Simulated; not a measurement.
# Be2ZnSe3: properties of a relaxed candidate

The task, for Be2ZnSe3: repeat the electronic structure at other levels of theory.

Program: an electronic-structure code. Level of theory: DFT PBE, scalar-relativistic, plane waves, PAW, unless a step names another level. These are calculated values, not measurements.

1 further run of the same task is left out (set aside as unsound or not needed).

## Step 1: The system as given

It takes space group I-4m2 (No. 119, tetragonal). The conventional cell has a = 3.774 Å, b = 3.774 Å, c = 16.257 Å, α = 90.00°, β = 90.00°, γ = 90.00°. Around Be (site symmetry 2mm) lie 4 Se at 2.26 to 2.27 Å. Zn (site symmetry -4m2) has 4 Se at 2.44 Å as nearest neighbours. Around Se (site symmetry 2mm) lie 2 Be at 2.26 Å and 2 Zn at 2.44 Å. Se (site symmetry -4m2) is surrounded by 4 Be at 2.27 Å.

Structure file:

```
Be Zn Se
1.0
    -1.88718    1.88718    8.12871
     1.88718   -1.88718    8.12871
     1.88718    1.88718   -8.12871
Be Zn Se
2 1 3
Direct
  0.82800 0.82800 0.00000
  0.17200 0.17200 0.00000
  0.50000 0.50000 0.00000
  0.40455 0.90455 0.50000
  0.09545 0.59545 0.50000
  0.75000 0.25000 0.50000
```

It is the end of an earlier relaxation with the same method, from a generated guess; it is a trial structure. At a tolerance of 0.02 Å it has space group I-4m2 (No. 119); it has 19.30 Å³/atom, an uncorrected energy of -0.74 eV/atom over the elements and, on its mesh, gap 2.65 eV.

## Step 2: The same geometry with r2SCAN

input.yaml reads:

```yaml
crystal:
  lattice:
    - [-1.8871845406, 1.8871845406, 8.1287059405]
    - [1.8871845406, -1.8871845406, 8.1287059405]
    - [1.8871845406, 1.8871845406, -8.1287059405]
  atoms:
    - { symbol: Be, position: [0.827998996, 0.827998996, 0.0] }
    - { symbol: Be, position: [0.172001004, 0.172001004, 0.0] }
    - { symbol: Zn, position: [0.5, 0.5, 0.0] }
    - { symbol: Se, position: [0.4045472051, 0.9045472051, 0.5] }
    - { symbol: Se, position: [0.0954527949, 0.5954527949, 0.5] }
    - { symbol: Se, position: [0.75, 0.25, 0.5] }
basis:
  ecutwfc: 500
kpoints:
  mp_grid: { grid: [8, 8, 8] }
  band_path:
    path:
      - [[0.0, 0.0, 0.0], [0.0, 0.0, 0.5], [0.25, 0.25, 0.25], [0.0, 0.5, 0.0], [0.0, 0.0, 0.0], [0.5, 0.5, -0.5], [0.26347491, 0.73652509, -0.26347491]]
      - [[-0.26347491, 0.26347491, 0.26347491], [0.0, 0.0, 0.0]]
      - [[0.0, 0.0, 0.5], [-0.02694982, 0.02694982, 0.5]]
      - [[0.5, 0.5, -0.02694982], [0.5, 0.5, -0.5]]
    npoints: 14
hamiltonian:
  xc: r2scan
scf:
  occupations: { method: gaussian, width: 0.02 }
  n_extra_bands: 15
output:
  forces: true
  stress: true
  eigenvalues: true
  populations: true
  dos: { projected: true, de: 0.02, nscf_kmesh: { grid: [12, 12, 12] } }
  bader: true
  write_density: true
  write_potential: true
  elf: true
  volumetric_format: npy
```

On the command line:

```bash
$ dft run input.yaml --threads 1 --pin off --max-ram 2560MiB --backend cpu --events-out ev --progress --plain --runs-dir out
```

The log of the run:

```text
Warning: RAYON_NUM_THREADS=1 ignored (pool sized by the plan → 1); use --threads N
basis.fft_grid_basis auto: the FFT boxes are laid along the combinations [[1, -1, 0], [0, 1, 0], [1, 0, 1]] of the cell's own vectors, 5.338, 8.556 and 3.774 Å long. The dense box has 40×64×30 points. Along the cell's own vectors, as sized, it would have 64×64×64, 3.41 times as many. Of the 8 symmetry operations that the crystal satisfies within crystal.symmetry.tolerance (time reversal apart; of a slab, those that keep its plane) the dense box along the cell's own vectors carries 8, and the one as laid loses 7 of those. basis.fft_grid_basis: typed keeps the cell's own vectors: state it where this run's energies or levels are differenced outside the engine with another run's, or held beside a run that keeps those vectors. Those combinations have planes normal to reciprocal vector 3, as the cell's own vectors have. Each planar average written beside output.write_density, output.write_potential has a row for each plane of the box: 30. The volumetric files lie along those combinations, not along the cell's own vectors: a cube or XSF file states them, and fields.json those of NumPy files.
scf.n_extra_bands = 15 over 32 filled bands (N_el = 64.0): the run solves 47 bands
Engine: dft, x86_64-unknown-linux-gnu
Pseudopotentials: kind: paw
Pseudopotential: Be, paw, valence charge 2, recommended cutoff 500 eV (meta_gga), Be.paw
Pseudopotential: Zn, paw, valence charge 12, recommended cutoff 500 eV (meta_gga), Zn.paw
Pseudopotential: Se, paw, valence charge 16, recommended cutoff 500 eV (meta_gga), Se.paw
Functional definition: r2SCAN
  parameter k0 = 0.174
  parameter k1 = 0.065
  parameter a1 = 4.9479
  exchange = r2scan_x(k0 = k0, k1 = k1, a1 = a1)
  correlation = r2scan_c
Crystal: 6 atoms, lattice volume = 115.800 Å³
Basis set: ecut = 500 eV, 2921 PW (Γ), FFT grids on a1−a2, a2, a1+a3, exchange–correlation on 160×256×120 points (64 copies of the dense FFT grid, shifted against one another)
Bands: 47, of which v1, the nominal top of the filled ones, is band 32 counted from 1 (31 counted from 0)
Symmetry: 8 space group operations
Space group: I-4m2 (ITA 119), of the structure as read, at distance tolerance 4.9e-5 Å
k-points: 59 of 512 (time reversal used)
Non-local potential: Be, projectors of the file, l = 0: 2, l = 1: 2, l = 2: 1
Non-local potential: Zn, projectors of the file, l = 0: 2, l = 1: 2, l = 2: 3, l = 3: 1
Non-local potential: Se, projectors of the file, l = 0: 2, l = 1: 2, l = 2: 3, l = 3: 1
PAW form: soft (Blöchl's): semilocal exchange-correlation on the pseudo side does not see the compensation charge
PAW frozen core: Be, regenerated for the run's functional (the file was generated under x = pbe(κ = 0.804, μ = 0.2195149727645171), c = pbe(β = 0.06672455060314922))
PAW frozen core: Zn, regenerated for the run's functional (the file was generated under x = pbe(κ = 0.804, μ = 0.2195149727645171), c = pbe(β = 0.06672455060314922))
PAW frozen core: Se, regenerated for the run's functional (the file was generated under x = pbe(κ = 0.804, μ = 0.2195149727645171), c = pbe(β = 0.06672455060314922))
PAW one-centre angular grid: Be, 302 points (default); XC on 255 of its mesh's 2635 points in the sphere
PAW one-centre angular grid: Zn, 590 points (default); XC on 261 of its mesh's 2673 points in the sphere
PAW one-centre angular grid: Se, 590 points (default); XC on 160 Gauss nodes
Initial density: superposition of atomic densities (neutral atoms: chi_scale 0, normalization atom), corrected by the library's trained network
Initial wavefunctions: pseudopotential atomic-orbital guess
Functional: x = r2scan, c = r2scan; τ floored in thin density (d = 2e-4 eV/Å³)
SCF iter   1: F=—  HF=-19951.930902 eV  |F-HF|=—  |Δ(HF+E_count)|=         —  Δρ=1.01e-2  dr2=8.43e-2  dr2_τ=4.71e-2  ethr=1.77e-3  ⟨swp⟩=7.8  Hψ=12339  notcnv=0  defer=145
preconditioner: auto → Resta (q_TF=auto, 2.472 Å⁻¹)  ε∞=3.1  [insulator: Δε(μ)=3.128 eV  Ē_g=13.744 eV  σ=0.020 eV  W_gap=1.00  n_scr=26 (ndim 8)  ℏωp=20.1 eV  f_vac=0.037  D(μ)=0.00/eV (n_scr^D=0)  ε∞_Penn≈3.1]
SCF iter   2: F=—  HF=-19952.024893 eV  |F-HF|=—  |Δ(HF+E_count)|=   9.40e-2  Δρ=2.65e-3  dr2=1.04e-2  dr2_τ=3.55e-4  ethr=1.32e-4  ⟨swp⟩=2.3  Hψ=4679  notcnv=0  defer=474
SCF iter   3: F=—  HF=-19952.023444 eV  |F-HF|=—  |Δ(HF+E_count)|=   1.45e-3  Δρ=2.53e-3  dr2=5.26e-3  dr2_τ=5.54e-5  ethr=1.63e-5  ⟨swp⟩=2.0  Hψ=3536  notcnv=0  defer=474
SCF iter   4: F=—  HF=-19952.023010 eV  |F-HF|=—  |Δ(HF+E_count)|=   4.34e-4  Δρ=4.00e-4  dr2=1.30e-4  dr2_τ=9.41e-6  ethr=8.21e-6  ⟨swp⟩=2.0  Hψ=3538  notcnv=0  defer=474
SCF iter   5: F=—  HF=-19952.023056 eV  |F-HF|=—  |Δ(HF+E_count)|=   4.58e-5  Δρ=1.96e-4  dr2=2.46e-5  dr2_τ=1.29e-6  ethr=2.03e-7  ⟨swp⟩=2.0  Hψ=4248  notcnv=0  defer=474
SCF iter   6: F=—  HF=-19952.023096 eV  |F-HF|=—  |Δ(HF+E_count)|=   4.07e-5  Δρ=3.86e-5  dr2=2.54e-6  dr2_τ=4.20e-8  ethr=3.84e-8  ⟨swp⟩=2.0  Hψ=3154  notcnv=0  defer=474
SCF iter   7: F=—  HF=-19952.023097 eV  |F-HF|=—  |Δ(HF+E_count)|=   9.65e-7  Δρ=9.04e-6  dr2=1.31e-7  dr2_τ=1.92e-9  ethr=3.97e-9  ⟨swp⟩=2.0  Hψ=3302  notcnv=0  defer=474
SCF iter   8: F=-19952.023097 eV  HF=-19952.023097 eV  |F-HF|=3.31e-10  |Δ(HF+E_count)|=   9.41e-8  Δρ=3.28e-6  dr2=1.60e-8  dr2_τ=2.55e-10  ethr=1.56e-10  ⟨swp⟩=13.8  Hψ=19017  notcnv=0
SCF 1 converged in 8 iterations: F = -19952.023097 eV  dr2 = 1.60e-8
NSCF: frozen V_eff on 130 k-points
NSCF: frozen V_eff on 163 k-points
SCF converged after 8 iterations
Free energy (F): -19952.023097 eV
Harris-Foulkes:  -19952.023097 eV  (|F-HF|=3.31e-10)
Internal energy: -19952.023097 eV  (E = F + TS)
E sigma→0 (E₀):  -19952.023097 eV
Fermi energy:    8.063402 eV
--- Per-component energies (eV) ---
  E_band       = -1202.586042
  E_kinetic    = 526.135542
  E_local      = -9649.038562  (includes V_loc(G=0)·N_el)
  E_nonlocal   = -1161.158774
  E_hartree    = 4633.591573
  E_xc         = -456.647717
  E_vxc        = -415.105219  (∫ρ·V_xc dr)
  E_paw        = -7746.069548  (= ΣΔE_a)
  E_vpaw       = 209.289423  (= ΣTr[D̂ρ^β])
  E_aug_tail   = -0.000680  (compensation charges beyond the density's cutoff)
  E_vtau       = 20.106463  (kinetic-family band-sum trace: ∫τ·v_τ [+ j·A + Jᵃ·Aᵃ] dr)
  E_ewald      = -6093.333947
  E_core_change = -5.500984  (= ΣΔE_core)
  E_smearing   = -0.000000  (= −TS)
  E_closure    = -0.000000  (closes the sum)
  Σ components = -19952.023097   (vs F -19952.023097, Δ=0.00e0)
--- Forces (eV/Å), atoms counted from 1 ---
  atom   1  Be    -0.00000000     0.00000000     0.00007748
  atom   2  Be    -0.00000000     0.00000000    -0.00007748
  atom   3  Zn    -0.00000000     0.00000000     0.00000000
  atom   4  Se     0.00000000    -0.00000000     0.16856273
  atom   5  Se     0.00000000     0.00000000    -0.16856273
  atom   6  Se     0.00000000     0.00000000     0.00000000
  max |Σ_I F_I| component: 2.78e-17 eV/Å
--- Stress (GPa, compression-positive) ---
       -1.257162       0.000000      -0.000000
        0.000000      -1.257162       0.000000
        0.000000      -0.000000      -1.461522
  P = ⅓ Tr σ = -1.3253 GPa (-13.253 kbar)
--- Band table (eV; the first three rows and the last of 59) ---
  k-point 0: bands = ["-41.0452", "-41.0452", "-41.0442", "-41.0442", "-41.0424", "-41.0424", "-41.0342", "-41.0342", "-41.0274", "-41.0273", "-41.0244", "-41.0167", "-41.0164", "-41.0164", "-41.0083", "-7.5803", "-6.6403", "-6.3231", "-0.1241", "-0.0563", "-0.0563", "0.0795", "0.2309", "2.1070", "2.7100", "4.0024", "4.0024", "4.6526", "4.6526", "6.2474", "6.5091", "6.5091", "9.7486", "9.9781", "10.4827", "11.3637", "11.8461", "12.2778", "12.2778", "12.4096", "16.2067", "16.2067", "16.4258", "16.8200", "16.8200", "18.2992", "18.6206"]
  k-point 1: bands = ["-41.0453", "-41.0452", "-41.0443", "-41.0442", "-41.0423", "-41.0423", "-41.0341", "-41.0340", "-41.0275", "-41.0274", "-41.0242", "-41.0167", "-41.0164", "-41.0164", "-41.0083", "-7.3967", "-6.5494", "-6.2634", "-0.0770", "-0.0647", "-0.0352", "0.1178", "0.2084", "1.8432", "2.4777", "3.6389", "3.8590", "4.4831", "4.4948", "5.4275", "5.8186", "6.0655", "10.8322", "10.9109", "11.3855", "11.7213", "12.1916", "12.7888", "13.0680", "13.3875", "14.3078", "14.3908", "16.1998", "16.5622", "17.0782", "17.6151", "19.0421"]
  k-point 2: bands = ["-41.0453", "-41.0452", "-41.0444", "-41.0442", "-41.0421", "-41.0421", "-41.0336", "-41.0336", "-41.0276", "-41.0275", "-41.0238", "-41.0169", "-41.0164", "-41.0164", "-41.0081", "-6.9049", "-6.3304", "-6.1370", "-0.0670", "-0.0036", "0.0817", "0.1187", "0.2149", "1.5833", "2.0212", "2.8707", "3.1365", "3.5102", "4.4696", "4.8965", "4.9438", "5.2229", "10.6744", "10.9936", "11.8693", "12.5749", "13.3224", "13.7044", "14.2995", "14.5934", "14.9529", "15.3015", "15.7370", "16.3114", "16.5724", "17.5021", "17.5622"]
  k-point 58: bands = ["-41.0452", "-41.0452", "-41.0442", "-41.0442", "-41.0424", "-41.0424", "-41.0342", "-41.0342", "-41.0274", "-41.0274", "-41.0244", "-41.0167", "-41.0164", "-41.0164", "-41.0083", "-7.3726", "-7.1379", "-6.0025", "-0.0548", "-0.0548", "-0.0498", "0.0454", "0.2309", "1.3640", "3.7848", "3.7848", "4.4538", "4.7015", "5.2630", "5.2630", "5.9918", "5.9918", "9.6186", "10.7697", "11.0830", "11.4462", "11.7546", "12.3160", "13.3596", "13.3596", "14.0281", "14.0281", "15.5016", "16.7253", "18.6553", "18.6553", "19.2521"]
--- Löwdin populations: 6 sites ---
  site symbol       q [e]
     0     Be      0.6045
     1     Be      0.6045
     2     Zn     10.7321
     3     Se     17.0952
     4     Se     17.0952
     5     Se     17.0825
  spilling = 0.012279 (of n_electrons = 64.000000)
--- Bader charges: 6 sites ---
  site symbol  charge [e]  shift [e]
     0     Be      1.6358     0.0000
     1     Be      1.6358     0.0000
     2     Zn      0.8233     0.0012
     3     Se     -1.2341     0.0006
     4     Se     -1.2341     0.0006
     5     Se     -1.6267     0.0000
  estimated error of the sums over rays = 4.2e-4 e
```

Wall time 2.6 min (1 thread of Intel Xeon 6975P-C (Granite Rapids), shared host); peak memory 1.1 GiB.

Per atom:

| atom | Löwdin electrons | Bader charge (e) | Bader volume (Å³) |
| --- | --- | --- | --- |
| Be1 | 0.60 | +1.64 | 2.5 |
| Be2 | 0.60 | +1.64 | 2.5 |
| Zn3 | 10.73 | +0.82 | 14.3 |
| Se4 | 17.10 | -1.23 | 31.5 |
| Se5 | 17.10 | -1.23 | 31.5 |
| Se6 | 17.08 | -1.63 | 33.5 |

The Löwdin counts miss 0.79 of the 64 electrons, which the atomic orbitals do not span, so they are no charges.

bands.tsv at the labelled points (eV, zero at the valence-band top; the bands nearest the gap):

```
point  band 29  band 30  band 31  band 32  band 33  band 34  band 35  band 36
    Γ    -1.86    -0.26     0.00     0.00     3.24     3.47     3.97     4.85
    X    -3.04    -2.93    -2.53    -2.50     3.11     3.90     4.81     4.94
    P    -3.01    -2.78    -2.59    -2.58     3.53     3.68     4.02     5.18
    N    -1.49    -1.48    -1.11    -0.47     3.81     4.95     5.07     5.93
    Γ    -1.86    -0.26     0.00     0.00     3.24     3.47     3.97     4.85
    M    -1.25    -1.25    -0.52    -0.52     3.11     4.26     4.57     4.94
    S    -1.47    -1.42    -1.37    -0.46     3.91     4.47     5.09     6.01
   S0    -1.47    -1.42    -1.37    -0.46     3.91     4.47     5.09     6.01
    Γ    -1.86    -0.26     0.00     0.00     3.24     3.47     3.97     4.85
    X    -3.04    -2.93    -2.53    -2.50     3.11     3.90     4.81     4.94
    R    -2.98    -2.90    -2.54    -2.52     3.16     3.94     4.83     4.95
    G    -2.98    -2.90    -2.54    -2.52     3.16     3.94     4.83     4.95
    M    -1.25    -1.25    -0.52    -0.52     3.11     4.26     4.57     4.94
```

Highest filled and lowest empty level along the path:

```
distance (1/Å)  highest filled (eV)  lowest empty (eV)
          0.00                 0.00               3.24
          0.34                -0.56               4.53
          0.67                -1.51               3.92
          1.01                -2.34               3.23
          1.20                -2.51               3.12
          1.26                -2.53               3.20
          1.32                -2.56               3.36
          1.37                -2.58               3.53
          1.61                -2.17               3.52
          1.85                -1.45               4.02
          2.08                -0.66               3.99
          2.32                -0.45               3.96
          2.57                -0.27               4.36
          2.81                -0.07               3.81
          3.06                 0.00               3.24
          3.17                -0.08               3.28
          3.28                -0.27               3.19
          3.39                -0.48               3.12
          3.56                -0.51               3.25
          3.78                -0.45               3.85
          4.01                -0.42               3.70
          4.23                -0.46               3.91
          4.42                -0.44               4.42
          4.67                -0.20               4.37
          4.92                -0.03               3.67
          5.11                -2.50               3.11
          5.13                -2.51               3.11
          5.14                -2.51               3.13
          5.16                -2.52               3.15
          5.25                -2.57               3.38
          5.57                -1.39               5.03
          5.89                -0.31               4.44
          6.21                -0.50               3.19
```

States per cell in windows of 1 eV, from dos.tsv and pdos.tsv (zero at the valence-band top):

| from | to | total | Be 2s | Zn 3d | Se 4p |
| --- | --- | --- | --- | --- | --- |
| -6 | -5 | 1.02 | 0.09 | 0.03 | 0.76 |
| -5 | -4 | 3.69 | 0.45 | 0.17 | 2.60 |
| -4 | -3 | 2.84 | 0.10 | 0.09 | 2.40 |
| -3 | -2 | 4.40 | 0.07 | 0.09 | 3.91 |
| -2 | -1 | 4.31 | 0.03 | 0.10 | 3.88 |
| -1 | 0 | 1.74 | 0.00 | 0.06 | 1.60 |
| 0 | 1 | 0.00 | 0.00 | 0.00 | 0.00 |
| 1 | 2 | 0.00 | 0.00 | 0.00 | 0.00 |
| 2 | 3 | 0.00 | 0.00 | 0.00 | 0.00 |
| 3 | 4 | 0.88 | 0.04 | 0.00 | 0.07 |
| 4 | 5 | 3.86 | 0.41 | 0.00 | 0.46 |
| 5 | 6 | 2.95 | 0.38 | 0.00 | 0.26 |
| 6 | 7 | 4.56 | 0.50 | 0.00 | 0.36 |
| 7 | 8 | 4.09 | 0.40 | 0.00 | 0.32 |
| 8 | 9 | 3.06 | 0.27 | 0.00 | 0.21 |

Below -6 eV lie 46 or so more states.

Axes a, b and c in the maps are those of this run's conventional cell (a, b, c = 3.774, 3.774, 16.257 Å).

Density in a lattice plane of the grid's cell (edges 3.77 and 16.26 Å, at 0.000 of the third edge), which holds Be and Zn and Se.

Values in e/Å³, 12 rows by 6 columns:
```
 0.08  0.06  0.03  0.01  0.03  0.06
 0.05  0.18  0.19  0.20  0.19  0.18
 0.11  0.31  2.82 40.76  2.81  0.31
 0.02  0.04  0.12  0.20  0.12  0.04
 0.13  0.09  0.03  0.01  0.03  0.09
42.38  1.98  0.18  0.12  0.18  1.98
 0.13  0.32  2.45 31.25  2.45  0.32
 0.02  0.06  0.20  0.35  0.20  0.06
 0.10  0.07  0.03  0.02  0.03  0.07
 0.05  0.23  0.30  0.35  0.30  0.23
 0.09  0.27  2.39 31.32  2.37  0.27
 0.00  0.03  0.08  0.13  0.08  0.03
```
Columns run along the first of these edges and rows up along the second, over one cell in 6 and 12 even steps from the bottom left corner. Atoms in the plane (fractional): Be at (0.00, 0.83), Be at (0.00, 0.17), Zn at (0.00, 0.50), Se at (0.50, 0.40), Se at (0.50, 0.10), Se at (0.50, 0.75).

ELF in the same plane.

Ten even steps from '0' (0.00) to '9' (0.86):
```
000000
210001
013331
099899
288188
038883
001310
100000
111011
012421
139893
178187
038883
001210
210001
012221
089898
288188
048884
002420
```
Columns run along the first of these edges and rows up along the second, over one cell in 6 and 20 even steps from the bottom left corner. Atoms in the plane (fractional): Be at (0.00, 0.83), Be at (0.00, 0.17), Zn at (0.00, 0.50), Se at (0.50, 0.40), Se at (0.50, 0.10), Se at (0.50, 0.75).

Both are smooth fields of the valence electrons: close to the nuclei they are not physical.

The highest ELF values outside the cores: 0.91 on the Be–Se line, 0.9 Å from Be; 0.84 on the Se–Zn line, 0.9 Å from Se.

## Step 3: Band edges anywhere in the zone (r2SCAN)

input.yaml reads:

```yaml
crystal:
  lattice:
    - [-1.8871845406, 1.8871845406, 8.1287059405]
    - [1.8871845406, -1.8871845406, 8.1287059405]
    - [1.8871845406, 1.8871845406, -8.1287059405]
  atoms:
    - { symbol: Be, position: [0.827998996, 0.827998996, 0.0] }
    - { symbol: Be, position: [0.172001004, 0.172001004, 0.0] }
    - { symbol: Zn, position: [0.5, 0.5, 0.0] }
    - { symbol: Se, position: [0.4045472051, 0.9045472051, 0.5] }
    - { symbol: Se, position: [0.0954527949, 0.5954527949, 0.5] }
    - { symbol: Se, position: [0.75, 0.25, 0.5] }
basis:
  ecutwfc: 500
kpoints:
  mp_grid: { grid: [8, 8, 8] }
  band_path: { path: [VBM, CBM], npoints: 2 }
hamiltonian:
  xc: r2scan
scf:
  occupations: { method: gaussian, width: 0.02 }
output:
  forces: false
  stress: false
  eigenvalues: true
checkpoint:
  read: start.run
  write: ck
  compress: false
  write_wavefunctions: false
  write_every: 100000
```

On the command line:

```bash
$ dft run input.yaml --threads 1 --pin off --max-ram 2560MiB --backend cpu --events-out ev --progress --plain --runs-dir out
```

The log of the run, shortened:

```text
[...]
SCF converged after 3 iterations
Free energy (F): -19952.023097 eV
[...]
E sigma→0 (E₀):  -19952.023097 eV
Fermi energy:    8.063388 eV
[...]
--- Band table (eV; the first three rows and the last of 59) ---
[...]
```

Wall time 58 s (1 thread of Intel Xeon 6975P-C (Granite Rapids), shared host); peak memory 0.75 GiB.

start.run is the saved state of the run that this one goes on from.

[end of part 1 of 4]
